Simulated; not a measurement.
**C₂H₈FOSbSi: single points with varied inputs**

How do the results and run time of C₂H₈FOSbSi respond when the settings are drawn wide?

Method: the settings change from run to run; program: unnamed code, Gaussian basis.

### 1 The geometry

The geometry comes from an earlier relaxation with PBE0-D4 in a triple-zeta def2 set; it is a stationary point, not always the lowest conformer. Sb takes a core potential in def2 sets; no spin-orbit term is included.

14 atoms, charge 0, spin multiplicity 1.

Atoms are counted from 1 here; the program's logs count them from 0.

Bond lengths: C1–C2 1.512 Å, C1–H7 1.093 Å, C1–H8 1.093 Å, C1–H9 1.092 Å, C2–O3 1.418 Å, C2–H10 1.101 Å, C2–H11 1.095 Å, O3–Sb4 1.950 Å, Sb4–F5 1.931 Å, Sb4–Si6 2.600 Å, Si6–H12 1.488 Å, Si6–H13 1.487 Å, Si6–H14 1.483 Å. Angles: C2–C1–H7 110.4°, C2–C1–H8 111.0°, C2–C1–H9 110.3°, H7–C1–H8 108.5°, H7–C1–H9 108.6°, H8–C1–H9 108.0°, C1–C2–O3 111.5°, C1–C2–H10 110.1°, C1–C2–H11 110.5°, O3–C2–H10 111.0°, O3–C2–H11 106.7°, H10–C2–H11 106.9°, C2–O3–Sb4 119.9°, O3–Sb4–F5 97.7°, O3–Sb4–Si6 88.8°, F5–Sb4–Si6 92.7°, Sb4–Si6–H12 109.1°, Sb4–Si6–H13 109.6° and more.

### 2 revPBE/def2-TZVPD

Options: multiplicity 3.

in.yaml reads:

```yaml
crystal:
  periodic: [false, false, false]
  atoms:
    - {symbol: C, position_ang: [0.190363, -2.329732, -0.157303]}
    - {symbol: C, position_ang: [1.067447, -1.202506, -0.652396]}
    - {symbol: O, position_ang: [0.663626, 0.044912, -0.112390]}
    - {symbol: Sb, position_ang: [-0.604196, 1.162306, -1.086217]}
    - {symbol: F, position_ang: [-2.226656, 0.328226, -0.451765]}
    - {symbol: Si, position_ang: [-0.553750, 2.848084, 0.892771]}
    - {symbol: H, position_ang: [0.549258, -3.288930, -0.539954]}
    - {symbol: H, position_ang: [-0.843996, -2.191670, -0.480990]}
    - {symbol: H, position_ang: [0.199929, -2.365184, 0.933736]}
    - {symbol: H, position_ang: [1.065370, -1.175811, -1.752606]}
    - {symbol: H, position_ang: [2.105125, -1.359292, -0.339573]}
    - {symbol: H, position_ang: [0.748826, 3.566544, 0.887271]}
    - {symbol: H, position_ang: [-1.649702, 3.840331, 0.729993]}
    - {symbol: H, position_ang: [-0.724544, 2.093323, 2.158322]}
basis:
  gaussian: {orbitals: def2-TZVPD}
magnetization: {spin_polarized: true, initial_magnetization: 2}
hamiltonian: {xc: {name: revPBE}}
```

Launch:

```
> dft run in.yaml --threads 4 --pin off --events-out ev --progress --plain --max-ram 11315MiB
```

What it wrote:

```text
Functional definition: revPBE
  name "revPBE"
  cite "Zhang & Yang, Phys. Rev. Lett. 80, 890 (1998) doi:10.1103/PhysRevLett.80.890"
  cite "Perdew, Burke & Ernzerhof, Phys. Rev. Lett. 77, 3865 (1996) doi:10.1103/PhysRevLett.77.3865"
  parameter kappa = 1.245
  parameter beta = 0.06672455060314922
  exchange = pbe_x(kappa = kappa, mu = beta*pi^2/3)
  correlation = pbe_c(beta = beta)
1825 factors; their error is unknown
mean field evaluation 1: about -21362.7865 eV, gradient 6.6e1 eV
mean field evaluation 2: about -21112.8413 eV, gradient 2.0e2 eV
mean field evaluation 4: about -21372.4983 eV, gradient 5.0e1 eV
mean field evaluation 8: about -21381.8586 eV, gradient 8.9e-1 eV
mean field evaluation 16: about -21381.8201 eV, gradient 3.7e-1 eV
mean field evaluation 32: about -21381.8205 eV, gradient 4.5e-5 eV
mean field evaluation 64: about -21381.8033 eV, gradient 1.2e0 eV
mean field -21381.82051904 eV, -785.7674109563 hartree, gradient 7.1e-6 eV, S^2 2.003867; 6 other end points of the search recorded, 0 dependent functions left out
reference -21381.82060723 eV, -785.7674141972 hartree; 38, 36 occupied and 287, 289 virtual orbitals, 1825 factors
Total energy: -21381.82060723 eV, -785.7674141972 hartree
```

Wall time 42 s (4 threads of Arm Neoverse V2, shared host); peak memory 1.7 GiB.

⟨S²⟩ 2.004.

### 3 revPBE0/def2-mTZVPP

Set apart from the defaults: unrestricted orbitals, atoms shaken by 0.03 Å, D4 dispersion.

in.yaml reads:

```yaml
crystal:
  periodic: [false, false, false]
  atoms:
    - {symbol: C, position_ang: [0.193790, -2.317286, -0.164841]}
    - {symbol: C, position_ang: [1.017977, -1.138196, -0.640022]}
    - {symbol: O, position_ang: [0.705570, 0.035692, -0.136314]}
    - {symbol: Sb, position_ang: [-0.606366, 1.175522, -1.025985]}
    - {symbol: F, position_ang: [-2.194500, 0.302723, -0.445063]}
    - {symbol: Si, position_ang: [-0.501085, 2.865440, 0.942201]}
    - {symbol: H, position_ang: [0.554141, -3.255726, -0.549279]}
    - {symbol: H, position_ang: [-0.854659, -2.204616, -0.497479]}
    - {symbol: H, position_ang: [0.242469, -2.306545, 0.950017]}
    - {symbol: H, position_ang: [1.057016, -1.171426, -1.807931]}
    - {symbol: H, position_ang: [2.080505, -1.372648, -0.334567]}
    - {symbol: H, position_ang: [0.799475, 3.572677, 0.917280]}
    - {symbol: H, position_ang: [-1.639863, 3.828502, 0.732837]}
    - {symbol: H, position_ang: [-0.738632, 2.068769, 2.186912]}
basis:
  gaussian: {orbitals: def2-mTZVPP}
magnetization: {spin_polarized: true, initial_magnetization: 0}
hamiltonian: {xc: {name: revPBE0}, dispersion: d4}
```

Same command.

What it wrote, cut to the lines that bear on the results:

```text
Functional definition: revPBE0
  name "revPBE0"
  cite "Zhang & Yang, Phys. Rev. Lett. 80, 890 (1998) doi:10.1103/PhysRevLett.80.890"
  cite "Adamo & Barone, J. Chem. Phys. 110, 6158 (1999) doi:10.1063/1.478522"
  cite "Perdew, Burke & Ernzerhof, Phys. Rev. Lett. 77, 3865 (1996) doi:10.1103/PhysRevLett.77.3865"
[...]
1828 factors; their error is unknown
[...]
mean field -21383.29356396 eV, -785.8215443584 hartree, gradient 4.2e-5 eV, S^2 0.000000; 0 other end points of the search recorded, 0 dependent functions left out
reference -21383.29361091 eV, -785.8215460840 hartree; 37, 37 occupied and 152, 152 virtual orbitals, 1828 factors
Total energy: -21384.07384201 eV, -785.8502190481 hartree
```

Run time: 7 s. Hardware: 4 threads of Arm Neoverse V2, shared host; peak memory 0.88 GiB.

⟨S²⟩ 0.000.

### 4 MP2/def2-mTZVPP

Options: finite nuclei, high accuracy.

in.yaml reads:

```yaml
crystal:
  periodic: [false, false, false]
  atoms:
    - {symbol: C, position_ang: [0.190363, -2.329732, -0.157303]}
    - {symbol: C, position_ang: [1.067447, -1.202506, -0.652396]}
    - {symbol: O, position_ang: [0.663626, 0.044912, -0.112390]}
    - {symbol: Sb, position_ang: [-0.604196, 1.162306, -1.086217]}
    - {symbol: F, position_ang: [-2.226656, 0.328226, -0.451765]}
    - {symbol: Si, position_ang: [-0.553750, 2.848084, 0.892771]}
    - {symbol: H, position_ang: [0.549258, -3.288930, -0.539954]}
    - {symbol: H, position_ang: [-0.843996, -2.191670, -0.480990]}
    - {symbol: H, position_ang: [0.199929, -2.365184, 0.933736]}
    - {symbol: H, position_ang: [1.065370, -1.175811, -1.752606]}
    - {symbol: H, position_ang: [2.105125, -1.359292, -0.339573]}
    - {symbol: H, position_ang: [0.748826, 3.566544, 0.887271]}
    - {symbol: H, position_ang: [-1.649702, 3.840331, 0.729993]}
    - {symbol: H, position_ang: [-0.724544, 2.093323, 2.158322]}
basis:
  gaussian: {orbitals: def2-mTZVPP, nuclear_model: gaussian}
hamiltonian: {xc: {name: HF}}
correlation: {method: mp2}
accuracy: high
output: {forces: true}
```

The command is unchanged.

What it wrote, cut to the lines that bear on the results:

```text
Functional definition: HF
  name "HF"
  cite "Fock, Z. Phys. 61, 126 (1930) doi:10.1007/BF01340294"
  parent pbe
[...]
4153 factors; integrals over basis functions are off by at most 2.7e-8 eV
[...]
mean field -21306.82081537 eV, -783.0112226831 hartree, gradient 1.1e-8 eV, S^2 0.000000; 0 other end points of the search recorded, 0 dependent functions left out
13 core orbitals not correlated: weight in the atoms' cores, before any rotation towards them, 1.000 or more for the frozen orbitals, at most 0.000 for the correlated occupied ones
reference -21306.82081537 eV, -783.0112226831 hartree; 24, 24 occupied and 152, 152 virtual orbitals, 4153 factors
second order -27.03291808 eV of doubles, -0.00000000 eV of singles
[...]
Total energy: -21333.85373346 eV, -784.0046640990 hartree
Atom 0 at     0.190363    -2.329732    -0.157303 Å, force    -0.227730    -0.199603     0.149640 eV/Å
[...]
Atom 4 at    -2.226656     0.328226    -0.451765 Å, force    -0.561947    -0.272484     0.223659 eV/Å
Atom 5 at    -0.553750     2.848084     0.892771 Å, force     0.027211     0.213174     0.284060 eV/Å
Atom 6 at     0.549258    -3.288930    -0.539954 Å, force    -0.007775     0.093522     0.023140 eV/Å
Atom 7 at    -0.843996    -2.191670    -0.480990 Å, force     0.119829     0.015246     0.003824 eV/Å
Atom 8 at     0.199929    -2.365184     0.933736 Å, force     0.028541     0.031782    -0.113107 eV/Å
Atom 9 at     1.065370    -1.175811    -1.752606 Å, force    -0.027426     0.033824     0.115948 eV/Å
Atom 10 at     2.105125    -1.359292    -0.339573 Å, force    -0.104624     0.051600     0.004072 eV/Å
Atom 11 at     0.748826     3.566544     0.887271 Å, force    -0.231734    -0.129287     0.005913 eV/Å
Atom 12 at    -1.649702     3.840331     0.729993 Å, force     0.188120    -0.174552     0.030538 eV/Å
Atom 13 at    -0.724544     2.093323     2.158322 Å, force     0.031032     0.144409    -0.221369 eV/Å
Dipole moment:     0.338168     0.140822    -0.263639 e Å
```

Wall time 33 s (4 threads of Arm Neoverse V2, shared host); peak memory 1.4 GiB.

Largest force 0.852 eV/Å, dipole 2.17 D.

### 5 CAM-B3LYP/def2-SVPD

Set apart from the defaults: charge +1, multiplicity 2, atoms shaken by 0.08 Å.

in.yaml reads:

```yaml
crystal:
  periodic: [false, false, false]
  atoms:
    - {symbol: C, position_ang: [0.210791, -2.343169, -0.100946]}
    - {symbol: C, position_ang: [1.014789, -1.288681, -0.509246]}
    - {symbol: O, position_ang: [0.659900, -0.038003, -0.141978]}
    - {symbol: Sb, position_ang: [-0.725848, 1.303389, -1.109920]}
    - {symbol: F, position_ang: [-2.153410, 0.311859, -0.348925]}
    - {symbol: Si, position_ang: [-0.577332, 2.815410, 0.960013]}
    - {symbol: H, position_ang: [0.637258, -3.287606, -0.545731]}
    - {symbol: H, position_ang: [-0.843860, -2.239246, -0.454288]}
    - {symbol: H, position_ang: [0.161610, -2.422991, 1.096772]}
    - {symbol: H, position_ang: [1.065539, -1.002198, -1.691829]}
    - {symbol: H, position_ang: [2.090439, -1.461721, -0.342983]}
    - {symbol: H, position_ang: [0.821343, 3.494102, 0.876263]}
    - {symbol: H, position_ang: [-1.643742, 3.818604, 0.630385]}
    - {symbol: H, position_ang: [-0.682032, 2.161822, 2.253959]}
basis:
  gaussian: {orbitals: def2-SVPD}
total_charge: 1
magnetization: {spin_polarized: true, initial_magnetization: 1}
hamiltonian: {xc: {name: CAM-B3LYP}}
```

Same command.

What it wrote, cut to the lines that bear on the results:

```text
Functional definition: CAM-B3LYP
  name "CAM-B3LYP"
  cite "Yanai, Tew & Handy, Chem. Phys. Lett. 393, 51 (2004) doi:10.1016/j.cplett.2004.06.011"
  cite "Iikura, Tsuneda, Yanai & Hirao, J. Chem. Phys. 115, 3540 (2001) doi:10.1063/1.1383587"
  cite "Becke, Phys. Rev. A 38, 3098 (1988) doi:10.1103/PhysRevA.38.3098"
  cite "Lee, Yang & Parr, Phys. Rev. B 37, 785 (1988) doi:10.1103/PhysRevB.37.785"
  cite "Vosko, Wilk & Nusair, Can. J. Phys. 58, 1200 (1980) doi:10.1139/p80-159"
[...]
  # Exact exchange under (alpha + beta erf(omega r))/r, Becke's under what is left of 1/r.
[...]
1844 factors; their error is unknown
757 factors; integrals over basis functions are off by at most 2.3e-5 eV
[...]
mean field -21364.12938312 eV, -785.1172737025 hartree, gradient 2.7e-5 eV, S^2 0.765482; 4 other end points of the search recorded, 0 dependent functions left out
reference -21364.12954751 eV, -785.1172797439 hartree; 37, 36 occupied and 169, 170 virtual orbitals, 1844 factors
Total energy: -21364.12954751 eV, -785.1172797439 hartree
```

It took 32 s on 4 threads of Arm Neoverse V2, shared host; peak memory 1.8 GiB.

⟨S²⟩ 0.765.

### 6 wPBEh/def2-TZVPD

in.yaml reads:

```yaml
crystal:
  periodic: [false, false, false]
  atoms:
    - {symbol: C, position_ang: [0.190363, -2.329732, -0.157303]}
    - {symbol: C, position_ang: [1.067447, -1.202506, -0.652396]}
    - {symbol: O, position_ang: [0.663626, 0.044912, -0.112390]}
    - {symbol: Sb, position_ang: [-0.604196, 1.162306, -1.086217]}
    - {symbol: F, position_ang: [-2.226656, 0.328226, -0.451765]}
    - {symbol: Si, position_ang: [-0.553750, 2.848084, 0.892771]}
    - {symbol: H, position_ang: [0.549258, -3.288930, -0.539954]}
    - {symbol: H, position_ang: [-0.843996, -2.191670, -0.480990]}
    - {symbol: H, position_ang: [0.199929, -2.365184, 0.933736]}
    - {symbol: H, position_ang: [1.065370, -1.175811, -1.752606]}
    - {symbol: H, position_ang: [2.105125, -1.359292, -0.339573]}
    - {symbol: H, position_ang: [0.748826, 3.566544, 0.887271]}
    - {symbol: H, position_ang: [-1.649702, 3.840331, 0.729993]}
    - {symbol: H, position_ang: [-0.724544, 2.093323, 2.158322]}
basis:
  gaussian: {orbitals: def2-TZVPD}
hamiltonian: {xc: {name: wPBEh}}
```

Same command.

What it wrote, cut to the lines that bear on the results:

```text
Functional definition: wPBEh
  name "wPBEh"
  cite "Heyd, Scuseria & Ernzerhof, J. Chem. Phys. 118, 8207 (2003) doi:10.1063/1.1564060"
  cite "Krukau, Vydrov, Izmaylov & Scuseria, J. Chem. Phys. 125, 224106 (2006) doi:10.1063/1.2404663"
  cite "Heyd & Scuseria, J. Chem. Phys. 120, 7274 (2004) doi:10.1063/1.1668634"
  cite "Ernzerhof & Perdew, J. Chem. Phys. 109, 3313 (1998) doi:10.1063/1.476928"
  cite "Perdew, Burke & Ernzerhof, Phys. Rev. Lett. 77, 3865 (1996) doi:10.1103/PhysRevLett.77.3865"
  parent pbe
[...]
1916 factors; their error is unknown
218 factors; integrals over basis functions are off by at most 6.3e-7 eV
[...]
mean field -21378.37095913 eV, -785.6406419678 hartree, gradient 7.7e-5 eV, S^2 0.000000; 0 other end points of the search recorded, 0 dependent functions left out
reference -21378.37102400 eV, -785.6406443515 hartree; 37, 37 occupied and 288, 288 virtual orbitals, 1916 factors
Total energy: -21378.37102400 eV, -785.6406443515 hartree
```

It took 9.5 s on 4 threads of Arm Neoverse V2, shared host; peak memory 1 GiB.

(Continued in part 2 of 2.)
